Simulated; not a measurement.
# H2BrO (doublet): PBE, BLYP, r2SCAN over a scan of the distance Br1–H2 along a hydrogen transfer, cc-pVDZ

How well do these functionals follow the top wave-function level for H2BrO (doublet) over a scan of the distance Br1–H2 along a hydrogen transfer?

Program: an electronic-structure code, Gaussian basis. Level of theory: cc-pVDZ, all electrons in the functionals. These are calculated values, not measurements.

The runs, in order: PBE, BLYP, r2SCAN, at 1.321 Å; 1.421 Å; 1.519 Å; 1.616 Å; 1.714 Å; 1.812 Å; 1.910 Å; 2.008 Å; 2.106 Å.

13 further runs of the same task are left out: 6 for a known fault of the program, 6 that didn't finish, 1 set aside as unsound or not needed.

### 1 The geometry

The geometry derives from fragments relaxed apart (PBE0/def2-TZVP) and kept rigid, so it is no stationary point. A hydrogen atom is moved between rigid fragments. No spin-orbit coupling is included. The filled d shell of Br may be among the frozen orbitals whatever the setting's name suggests; the logs give the count.

4 atoms, charge 0, spin multiplicity 2.

Atoms are counted from 1 here; the program's logs count them from 0.

Bond lengths: Br1–H2 1.421 Å, O3–H4 0.973 Å.

Geometry (Å):

```xyz
4
BrH2O
Br   -1.96612    0.23499    0.00000
H    -0.54551    0.23499    0.00000
O     1.12989    0.23499    0.00000
H     1.38174   -0.70496    0.00000
```

No dispersion term is added.

The geometry shown and the zero of energy belong to the point 1.421 Å. The yardstick, UCCSDT(Q), and other wave-function levels (R restricted, U unrestricted, valence and pair active spaces) come from earlier runs.

### 2 PBE, 1.321 Å

Contents of in.yaml:

```yaml
crystal:
  periodic: [false, false, false]
  atoms:
    - {symbol: Br, position_ang: [-1.941215, 0.234988, 0.000000]}
    - {symbol: H, position_ang: [-0.620215, 0.234988, 0.000000]}
    - {symbol: O, position_ang: [1.154785, 0.234988, 0.000000]}
    - {symbol: H, position_ang: [1.406644, -0.704963, 0.000000]}
basis:
  gaussian: {orbitals: cc-pVDZ}
magnetization: {spin_polarized: true, initial_magnetization: 1}
hamiltonian: {xc: {name: PBE}}
output: {orbitals: {seedname: orbitals}}
```

On the command line:

```
> dft run in.yaml --threads 1 --pin off --events-out ev --progress --plain --max-ram 2393MiB
```

Output:

```text
Functional definition: PBE
  name "PBE"
  cite "Perdew, Burke & Ernzerhof, Phys. Rev. Lett. 77, 3865 (1996) doi:10.1103/PhysRevLett.77.3865"
  parent pbe
  parameter kappa = 0.804
  parameter beta = 0.06672455060314922
  exchange = pbe_x(kappa = kappa, mu = beta*pi^2/3)
  correlation = pbe_c(beta = beta)
611 factors; their error is unknown
mean field evaluation 1: about -72096.2650 eV, gradient 4.8e1 eV
mean field evaluation 2: about -71946.8525 eV, gradient 1.3e2 eV
mean field evaluation 4: about -72109.4868 eV, gradient 7.7e0 eV
mean field evaluation 8: about -72109.8194 eV, gradient 5.4e-1 eV
mean field evaluation 16: about -72109.7958 eV, gradient 1.9e-5 eV
mean field evaluation 32: about -72109.6520 eV, gradient 1.6e-1 eV
mean field evaluation 64: about -72109.6649 eV, gradient 6.2e-1 eV
mean field -72109.79583997 eV, -2649.9861193437 hartree, gradient 6.1e-6 eV, S^2 0.751728; 7 other end points of the search recorded, 0 dependent functions left out
reference -72109.79585975 eV, -2649.9861200705 hartree; 23, 22 occupied and 28, 29 virtual orbitals, 611 factors
Total energy: -72109.79585975 eV, -2649.9861200705 hartree
```

Wall time 7 s (1 thread of Arm Neoverse V1, shared host).

From the report: ⟨S²⟩ of the determinant 0.752 (pure doublet: 0.75).

### 3 PBE, 1.421 Å

Contents of in.yaml:

```yaml
crystal:
  periodic: [false, false, false]
  atoms:
    - {symbol: Br, position_ang: [-1.966115, 0.234988, 0.000000]}
    - {symbol: H, position_ang: [-0.545515, 0.234988, 0.000000]}
    - {symbol: O, position_ang: [1.129885, 0.234988, 0.000000]}
    - {symbol: H, position_ang: [1.381744, -0.704963, 0.000000]}
basis:
  gaussian: {orbitals: cc-pVDZ}
magnetization: {spin_polarized: true, initial_magnetization: 1}
hamiltonian: {xc: {name: PBE}}
output: {orbitals: {seedname: orbitals}}
```

The command is unchanged.

Output, shortened:

```text
Functional definition: PBE
  name "PBE"
  cite "Perdew, Burke & Ernzerhof, Phys. Rev. Lett. 77, 3865 (1996) doi:10.1103/PhysRevLett.77.3865"
  parent pbe
[...]
611 factors; their error is unknown
[...]
mean field -72110.10792058 eV, -2649.9975880947 hartree, gradient 3.2e-6 eV, S^2 0.751722; 7 other end points of the search recorded, 0 dependent functions left out
reference -72110.10794037 eV, -2649.9975888221 hartree; 23, 22 occupied and 28, 29 virtual orbitals, 611 factors
Total energy: -72110.10794037 eV, -2649.9975888221 hartree
```

It took 7 s on 1 thread of Arm Neoverse V1, shared host.

From the report: ⟨S²⟩ of the determinant 0.752 (pure doublet: 0.75).

### 4 PBE, 1.519 Å

Contents of in.yaml:

```yaml
crystal:
  periodic: [false, false, false]
  atoms:
    - {symbol: Br, position_ang: [-1.990715, 0.234988, 0.000000]}
    - {symbol: H, position_ang: [-0.471715, 0.234988, 0.000000]}
    - {symbol: O, position_ang: [1.105285, 0.234988, 0.000000]}
    - {symbol: H, position_ang: [1.357144, -0.704963, 0.000000]}
basis:
  gaussian: {orbitals: cc-pVDZ}
magnetization: {spin_polarized: true, initial_magnetization: 1}
hamiltonian: {xc: {name: PBE}}
output: {orbitals: {seedname: orbitals}}
```

Launched as before.

Output, shortened:

```text
Functional definition: PBE
  name "PBE"
  cite "Perdew, Burke & Ernzerhof, Phys. Rev. Lett. 77, 3865 (1996) doi:10.1103/PhysRevLett.77.3865"
  parent pbe
[...]
611 factors; their error is unknown
[...]
mean field -72110.22465050 eV, -2650.0018778400 hartree, gradient 8.1e-6 eV, S^2 0.751650; 10 other end points of the search recorded, 0 dependent functions left out
reference -72110.22467030 eV, -2650.0018785677 hartree; 23, 22 occupied and 28, 29 virtual orbitals, 611 factors
Total energy: -72110.22467030 eV, -2650.0018785677 hartree
```

It took 9.5 s on 1 thread of Arm Neoverse V1, shared host.

From the report: ⟨S²⟩ of the determinant 0.752 (pure doublet: 0.75).

From 1.421 Å: -2.7 kcal/mol.

### 5 PBE, 1.616 Å

Contents of in.yaml:

```yaml
crystal:
  periodic: [false, false, false]
  atoms:
    - {symbol: Br, position_ang: [-2.014965, 0.234988, 0.000000]}
    - {symbol: H, position_ang: [-0.398965, 0.234988, 0.000000]}
    - {symbol: O, position_ang: [1.081035, 0.234988, 0.000000]}
    - {symbol: H, position_ang: [1.332894, -0.704963, 0.000000]}
basis:
  gaussian: {orbitals: cc-pVDZ}
magnetization: {spin_polarized: true, initial_magnetization: 1}
hamiltonian: {xc: {name: PBE}}
output: {orbitals: {seedname: orbitals}}
```

Same command.

Output, shortened:

```text
Functional definition: PBE
  name "PBE"
  cite "Perdew, Burke & Ernzerhof, Phys. Rev. Lett. 77, 3865 (1996) doi:10.1103/PhysRevLett.77.3865"
  parent pbe
[...]
611 factors; their error is unknown
[...]
mean field -72110.28600944 eV, -2650.0041327394 hartree, gradient 7.1e-7 eV, S^2 0.751480; 10 other end points of the search recorded, 0 dependent functions left out
reference -72110.28602924 eV, -2650.0041334671 hartree; 23, 22 occupied and 28, 29 virtual orbitals, 611 factors
Total energy: -72110.28602924 eV, -2650.0041334671 hartree
```

It took 10 s on 1 thread of Arm Neoverse V1, shared host.

From the report: ⟨S²⟩ of the determinant 0.751 (pure doublet: 0.75).

From 1.421 Å: -4.1 kcal/mol.

### 6 PBE, 1.714 Å

Contents of in.yaml:

```yaml
crystal:
  periodic: [false, false, false]
  atoms:
    - {symbol: Br, position_ang: [-2.039465, 0.234988, 0.000000]}
    - {symbol: H, position_ang: [-0.325465, 0.234988, 0.000000]}
    - {symbol: O, position_ang: [1.056535, 0.234988, 0.000000]}
    - {symbol: H, position_ang: [1.308394, -0.704963, 0.000000]}
basis:
  gaussian: {orbitals: cc-pVDZ}
magnetization: {spin_polarized: true, initial_magnetization: 1}
hamiltonian: {xc: {name: PBE}}
output: {orbitals: {seedname: orbitals}}
```

Same command.

Output, shortened:

```text
Functional definition: PBE
  name "PBE"
  cite "Perdew, Burke & Ernzerhof, Phys. Rev. Lett. 77, 3865 (1996) doi:10.1103/PhysRevLett.77.3865"
  parent pbe
[...]
611 factors; their error is unknown
[...]
mean field -72110.38310411 eV, -2650.0077009029 hartree, gradient 7.0e-6 eV, S^2 0.751246; 10 other end points of the search recorded, 0 dependent functions left out
reference -72110.38312393 eV, -2650.0077016311 hartree; 23, 22 occupied and 28, 29 virtual orbitals, 611 factors
Total energy: -72110.38312393 eV, -2650.0077016311 hartree
```

Wall time 9 s (1 thread of Arm Neoverse V1, shared host).

From the report: ⟨S²⟩ of the determinant 0.751 (pure doublet: 0.75).

From 1.421 Å: -6.3 kcal/mol.

### 7 PBE, 1.812 Å

Contents of in.yaml:

```yaml
crystal:
  periodic: [false, false, false]
  atoms:
    - {symbol: Br, position_ang: [-2.063965, 0.234988, 0.000000]}
    - {symbol: H, position_ang: [-0.251965, 0.234988, 0.000000]}
    - {symbol: O, position_ang: [1.032035, 0.234988, 0.000000]}
    - {symbol: H, position_ang: [1.283894, -0.704963, 0.000000]}
basis:
  gaussian: {orbitals: cc-pVDZ}
magnetization: {spin_polarized: true, initial_magnetization: 1}
hamiltonian: {xc: {name: PBE}}
output: {orbitals: {seedname: orbitals}}
```

Launched as before.

Output, shortened:

```text
Functional definition: PBE
  name "PBE"
  cite "Perdew, Burke & Ernzerhof, Phys. Rev. Lett. 77, 3865 (1996) doi:10.1103/PhysRevLett.77.3865"
  parent pbe
[...]
611 factors; their error is unknown
[...]
mean field -72110.55910017 eV, -2650.0141686387 hartree, gradient 9.4e-7 eV, S^2 0.751043; 11 other end points of the search recorded, 0 dependent functions left out
reference -72110.55912003 eV, -2650.0141693688 hartree; 23, 22 occupied and 28, 29 virtual orbitals, 611 factors
Total energy: -72110.55912003 eV, -2650.0141693688 hartree
```

It took 11 s on 1 thread of Arm Neoverse V1, shared host.

From the report: ⟨S²⟩ of the determinant 0.751 (pure doublet: 0.75).

From 1.421 Å: -10.4 kcal/mol.

### 8 PBE, 1.910 Å

Contents of in.yaml:

```yaml
crystal:
  periodic: [false, false, false]
  atoms:
    - {symbol: Br, position_ang: [-2.088465, 0.234988, 0.000000]}
    - {symbol: H, position_ang: [-0.178465, 0.234988, 0.000000]}
    - {symbol: O, position_ang: [1.007535, 0.234988, 0.000000]}
    - {symbol: H, position_ang: [1.259394, -0.704963, 0.000000]}
basis:
  gaussian: {orbitals: cc-pVDZ}
magnetization: {spin_polarized: true, initial_magnetization: 1}
hamiltonian: {xc: {name: PBE}}
output: {orbitals: {seedname: orbitals}}
```

Launched as before.

Output, shortened:

```text
Functional definition: PBE
  name "PBE"
  cite "Perdew, Burke & Ernzerhof, Phys. Rev. Lett. 77, 3865 (1996) doi:10.1103/PhysRevLett.77.3865"
  parent pbe
[...]
611 factors; their error is unknown
[...]
mean field -72110.80547390 eV, -2650.0232227062 hartree, gradient 6.3e-6 eV, S^2 0.750930; 10 other end points of the search recorded, 0 dependent functions left out
reference -72110.80549385 eV, -2650.0232234394 hartree; 23, 22 occupied and 28, 29 virtual orbitals, 611 factors
Total energy: -72110.80549385 eV, -2650.0232234394 hartree
```

It took 11 s on 1 thread of Arm Neoverse V1, shared host.

From the report: ⟨S²⟩ of the determinant 0.751 (pure doublet: 0.75).

From 1.421 Å: -16.1 kcal/mol.

### 9 PBE, 2.008 Å

Contents of in.yaml:

```yaml
crystal:
  periodic: [false, false, false]
  atoms:
    - {symbol: Br, position_ang: [-2.112965, 0.234988, 0.000000]}
    - {symbol: H, position_ang: [-0.104965, 0.234988, 0.000000]}
    - {symbol: O, position_ang: [0.983035, 0.234988, 0.000000]}
    - {symbol: H, position_ang: [1.234894, -0.704963, 0.000000]}
basis:
  gaussian: {orbitals: cc-pVDZ}
magnetization: {spin_polarized: true, initial_magnetization: 1}
hamiltonian: {xc: {name: PBE}}
output: {orbitals: {seedname: orbitals}}
```

The command is unchanged.

Output, shortened:

```text
Functional definition: PBE
  name "PBE"
  cite "Perdew, Burke & Ernzerhof, Phys. Rev. Lett. 77, 3865 (1996) doi:10.1103/PhysRevLett.77.3865"
  parent pbe
[...]
611 factors; their error is unknown
[...]
mean field -72111.05488873 eV, -2650.0323885323 hartree, gradient 3.0e-6 eV, S^2 0.750890; 10 other end points of the search recorded, 0 dependent functions left out
reference -72111.05490879 eV, -2650.0323892695 hartree; 23, 22 occupied and 28, 29 virtual orbitals, 611 factors
Total energy: -72111.05490879 eV, -2650.0323892695 hartree
```

It took 9.5 s on 1 thread of Arm Neoverse V1, shared host.

From the report: ⟨S²⟩ of the determinant 0.751 (pure doublet: 0.75).

From 1.421 Å: -21.8 kcal/mol.

### 10 PBE, 2.106 Å

Contents of in.yaml:

```yaml
crystal:
  periodic: [false, false, false]
  atoms:
    - {symbol: Br, position_ang: [-2.137465, 0.234988, 0.000000]}
    - {symbol: H, position_ang: [-0.031465, 0.234988, 0.000000]}
    - {symbol: O, position_ang: [0.958535, 0.234988, 0.000000]}
    - {symbol: H, position_ang: [1.210394, -0.704963, 0.000000]}
basis:
  gaussian: {orbitals: cc-pVDZ}
magnetization: {spin_polarized: true, initial_magnetization: 1}
hamiltonian: {xc: {name: PBE}}
output: {orbitals: {seedname: orbitals}}
```

The command is unchanged.

Output, shortened:

```text
Functional definition: PBE
  name "PBE"
  cite "Perdew, Burke & Ernzerhof, Phys. Rev. Lett. 77, 3865 (1996) doi:10.1103/PhysRevLett.77.3865"
  parent pbe
[...]
611 factors; their error is unknown
[...]
mean field -72111.16844311 eV, -2650.0365615788 hartree, gradient 5.1e-6 eV, S^2 0.750890; 10 other end points of the search recorded, 0 dependent functions left out
reference -72111.16846328 eV, -2650.0365623202 hartree; 23, 22 occupied and 28, 29 virtual orbitals, 611 factors
Total energy: -72111.16846328 eV, -2650.0365623202 hartree
```

Wall time 11 s (1 thread of Arm Neoverse V1, shared host).

From the report: ⟨S²⟩ of the determinant 0.751 (pure doublet: 0.75).

From 1.421 Å: -24.5 kcal/mol.

### 11 BLYP, 1.321 Å

Contents of in.yaml:

```yaml
crystal:
  periodic: [false, false, false]
  atoms:
    - {symbol: Br, position_ang: [-1.941215, 0.234988, 0.000000]}
    - {symbol: H, position_ang: [-0.620215, 0.234988, 0.000000]}
    - {symbol: O, position_ang: [1.154785, 0.234988, 0.000000]}
    - {symbol: H, position_ang: [1.406644, -0.704963, 0.000000]}
basis:
  gaussian: {orbitals: cc-pVDZ}
magnetization: {spin_polarized: true, initial_magnetization: 1}
hamiltonian: {xc: {name: BLYP}}
```

The command is unchanged.

Output, shortened:

```text
Functional definition: BLYP
  name "BLYP"
  cite "Becke, Phys. Rev. A 38, 3098 (1988) doi:10.1103/PhysRevA.38.3098"
  cite "Lee, Yang & Parr, Phys. Rev. B 37, 785 (1988) doi:10.1103/PhysRevB.37.785"
[...]
611 factors; their error is unknown
[...]
mean field -72122.84401350 eV, -2650.4656308766 hartree, gradient 2.2e-6 eV, S^2 0.751734; 7 other end points of the search recorded, 0 dependent functions left out
reference -72122.84422892 eV, -2650.4656387930 hartree; 23, 22 occupied and 28, 29 virtual orbitals, 611 factors
Total energy: -72122.84422892 eV, -2650.4656387930 hartree
```

Wall time 8 s (1 thread of Arm Neoverse V1, shared host).

From the report: ⟨S²⟩ of the determinant 0.752 (pure doublet: 0.75).

### 12 BLYP, 1.421 Å

Contents of in.yaml:

```yaml
crystal:
  periodic: [false, false, false]
  atoms:
    - {symbol: Br, position_ang: [-1.966115, 0.234988, 0.000000]}
    - {symbol: H, position_ang: [-0.545515, 0.234988, 0.000000]}
    - {symbol: O, position_ang: [1.129885, 0.234988, 0.000000]}
    - {symbol: H, position_ang: [1.381744, -0.704963, 0.000000]}
basis:
  gaussian: {orbitals: cc-pVDZ}
magnetization: {spin_polarized: true, initial_magnetization: 1}
hamiltonian: {xc: {name: BLYP}}
```

Same command.

Output, shortened:

```text
Functional definition: BLYP
  name "BLYP"
  cite "Becke, Phys. Rev. A 38, 3098 (1988) doi:10.1103/PhysRevA.38.3098"
  cite "Lee, Yang & Parr, Phys. Rev. B 37, 785 (1988) doi:10.1103/PhysRevB.37.785"
[...]
611 factors; their error is unknown
[...]
mean field -72123.15864697 eV, -2650.4771934434 hartree, gradient 4.3e-6 eV, S^2 0.751750; 7 other end points of the search recorded, 0 dependent functions left out
reference -72123.15886256 eV, -2650.4772013660 hartree; 23, 22 occupied and 28, 29 virtual orbitals, 611 factors
Total energy: -72123.15886256 eV, -2650.4772013660 hartree
```

Wall time 8 s (1 thread of Arm Neoverse V1, shared host).

From the report: ⟨S²⟩ of the determinant 0.752 (pure doublet: 0.75).

### 13 BLYP, 1.519 Å

Contents of in.yaml:

```yaml
crystal:
  periodic: [false, false, false]
  atoms:
    - {symbol: Br, position_ang: [-1.990715, 0.234988, 0.000000]}
    - {symbol: H, position_ang: [-0.471715, 0.234988, 0.000000]}
    - {symbol: O, position_ang: [1.105285, 0.234988, 0.000000]}
    - {symbol: H, position_ang: [1.357144, -0.704963, 0.000000]}
basis:
  gaussian: {orbitals: cc-pVDZ}
magnetization: {spin_polarized: true, initial_magnetization: 1}
hamiltonian: {xc: {name: BLYP}}
```

The command is unchanged.

Output, shortened:

```text
Functional definition: BLYP
  name "BLYP"
  cite "Becke, Phys. Rev. A 38, 3098 (1988) doi:10.1103/PhysRevA.38.3098"
  cite "Lee, Yang & Parr, Phys. Rev. B 37, 785 (1988) doi:10.1103/PhysRevB.37.785"
[...]
611 factors; their error is unknown
[...]
mean field -72123.27790101 eV, -2650.4815759487 hartree, gradient 8.0e-6 eV, S^2 0.751705; 10 other end points of the search recorded, 0 dependent functions left out
reference -72123.27811654 eV, -2650.4815838690 hartree; 23, 22 occupied and 28, 29 virtual orbitals, 611 factors
Total energy: -72123.27811654 eV, -2650.4815838690 hartree
```

Wall time 10 s (1 thread of Arm Neoverse V1, shared host).

From the report: ⟨S²⟩ of the determinant 0.752 (pure doublet: 0.75).

From 1.421 Å: -2.8 kcal/mol.

### 14 BLYP, 1.616 Å

Contents of in.yaml:

```yaml
crystal:
  periodic: [false, false, false]
  atoms:
    - {symbol: Br, position_ang: [-2.014965, 0.234988, 0.000000]}
    - {symbol: H, position_ang: [-0.398965, 0.234988, 0.000000]}
    - {symbol: O, position_ang: [1.081035, 0.234988, 0.000000]}
    - {symbol: H, position_ang: [1.332894, -0.704963, 0.000000]}
basis:
  gaussian: {orbitals: cc-pVDZ}
magnetization: {spin_polarized: true, initial_magnetization: 1}
hamiltonian: {xc: {name: BLYP}}
```

Same command.

Output, shortened:

```text
Functional definition: BLYP
  name "BLYP"
  cite "Becke, Phys. Rev. A 38, 3098 (1988) doi:10.1103/PhysRevA.38.3098"
  cite "Lee, Yang & Parr, Phys. Rev. B 37, 785 (1988) doi:10.1103/PhysRevB.37.785"
[...]
611 factors; their error is unknown
[...]
mean field -72123.34074454 eV, -2650.4838854057 hartree, gradient 8.9e-6 eV, S^2 0.751559; 10 other end points of the search recorded, 0 dependent functions left out
reference -72123.34095977 eV, -2650.4838933150 hartree; 23, 22 occupied and 28, 29 virtual orbitals, 611 factors
Total energy: -72123.34095977 eV, -2650.4838933150 hartree
```

Run time: 9.5 s. Hardware: 1 thread of Arm Neoverse V1, shared host.

From the report: ⟨S²⟩ of the determinant 0.752 (pure doublet: 0.75).

From 1.421 Å: -4.2 kcal/mol.

### 15 BLYP, 1.714 Å

Contents of in.yaml:

```yaml
crystal:
  periodic: [false, false, false]
  atoms:
    - {symbol: Br, position_ang: [-2.039465, 0.234988, 0.000000]}
    - {symbol: H, position_ang: [-0.325465, 0.234988, 0.000000]}
    - {symbol: O, position_ang: [1.056535, 0.234988, 0.000000]}
    - {symbol: H, position_ang: [1.308394, -0.704963, 0.000000]}
basis:
  gaussian: {orbitals: cc-pVDZ}
magnetization: {spin_polarized: true, initial_magnetization: 1}
hamiltonian: {xc: {name: BLYP}}
```

Same command.

Output, shortened:

```text
Functional definition: BLYP
  name "BLYP"
  cite "Becke, Phys. Rev. A 38, 3098 (1988) doi:10.1103/PhysRevA.38.3098"
  cite "Lee, Yang & Parr, Phys. Rev. B 37, 785 (1988) doi:10.1103/PhysRevB.37.785"
[...]
611 factors; their error is unknown
[...]
mean field -72123.43861890 eV, -2650.4874822219 hartree, gradient 5.4e-6 eV, S^2 0.751325; 10 other end points of the search recorded, 0 dependent functions left out
reference -72123.43883385 eV, -2650.4874901212 hartree; 23, 22 occupied and 28, 29 virtual orbitals, 611 factors
Total energy: -72123.43883385 eV, -2650.4874901212 hartree
```

Run time: 9.5 s. Hardware: 1 thread of Arm Neoverse V1, shared host.

From the report: ⟨S²⟩ of the determinant 0.751 (pure doublet: 0.75).

From 1.421 Å: -6.5 kcal/mol.

### 16 BLYP, 1.812 Å

Contents of in.yaml:

```yaml
crystal:
  periodic: [false, false, false]
  atoms:
    - {symbol: Br, position_ang: [-2.063965, 0.234988, 0.000000]}
    - {symbol: H, position_ang: [-0.251965, 0.234988, 0.000000]}
    - {symbol: O, position_ang: [1.032035, 0.234988, 0.000000]}
    - {symbol: H, position_ang: [1.283894, -0.704963, 0.000000]}
basis:
  gaussian: {orbitals: cc-pVDZ}
magnetization: {spin_polarized: true, initial_magnetization: 1}
hamiltonian: {xc: {name: BLYP}}
```

Launched as before.

Output, shortened:

```text
Functional definition: BLYP
  name "BLYP"
  cite "Becke, Phys. Rev. A 38, 3098 (1988) doi:10.1103/PhysRevA.38.3098"
  cite "Lee, Yang & Parr, Phys. Rev. B 37, 785 (1988) doi:10.1103/PhysRevB.37.785"
[...]
611 factors; their error is unknown
[...]
mean field -72123.61559946 eV, -2650.4939861377 hartree, gradient 2.3e-6 eV, S^2 0.751092; 10 other end points of the search recorded, 0 dependent functions left out
reference -72123.61581443 eV, -2650.4939940377 hartree; 23, 22 occupied and 28, 29 virtual orbitals, 611 factors
Total energy: -72123.61581443 eV, -2650.4939940377 hartree
```

Wall time 12 s (1 thread of Arm Neoverse V1, shared host).

From the report: ⟨S²⟩ of the determinant 0.751 (pure doublet: 0.75).

From 1.421 Å: -10.5 kcal/mol.

### 17 BLYP, 1.910 Å

Contents of in.yaml:

```yaml
crystal:
  periodic: [false, false, false]
  atoms:
    - {symbol: Br, position_ang: [-2.088465, 0.234988, 0.000000]}
    - {symbol: H, position_ang: [-0.178465, 0.234988, 0.000000]}
    - {symbol: O, position_ang: [1.007535, 0.234988, 0.000000]}
    - {symbol: H, position_ang: [1.259394, -0.704963, 0.000000]}
basis:
  gaussian: {orbitals: cc-pVDZ}
magnetization: {spin_polarized: true, initial_magnetization: 1}
hamiltonian: {xc: {name: BLYP}}
```

The command is unchanged.

Output, shortened:

```text
Functional definition: BLYP
  name "BLYP"
  cite "Becke, Phys. Rev. A 38, 3098 (1988) doi:10.1103/PhysRevA.38.3098"
  cite "Lee, Yang & Parr, Phys. Rev. B 37, 785 (1988) doi:10.1103/PhysRevB.37.785"
[...]
611 factors; their error is unknown
[...]
mean field -72123.86323513 eV, -2650.5030865808 hartree, gradient 9.1e-7 eV, S^2 0.750931; 10 other end points of the search recorded, 0 dependent functions left out
reference -72123.86345043 eV, -2650.5030944929 hartree; 23, 22 occupied and 28, 29 virtual orbitals, 611 factors
Total energy: -72123.86345043 eV, -2650.5030944929 hartree
```

Run time: 12 s. Hardware: 1 thread of Arm Neoverse V1, shared host.

From the report: ⟨S²⟩ of the determinant 0.751 (pure doublet: 0.75).

From 1.421 Å: -16.2 kcal/mol.

[end of part 1 of 2]
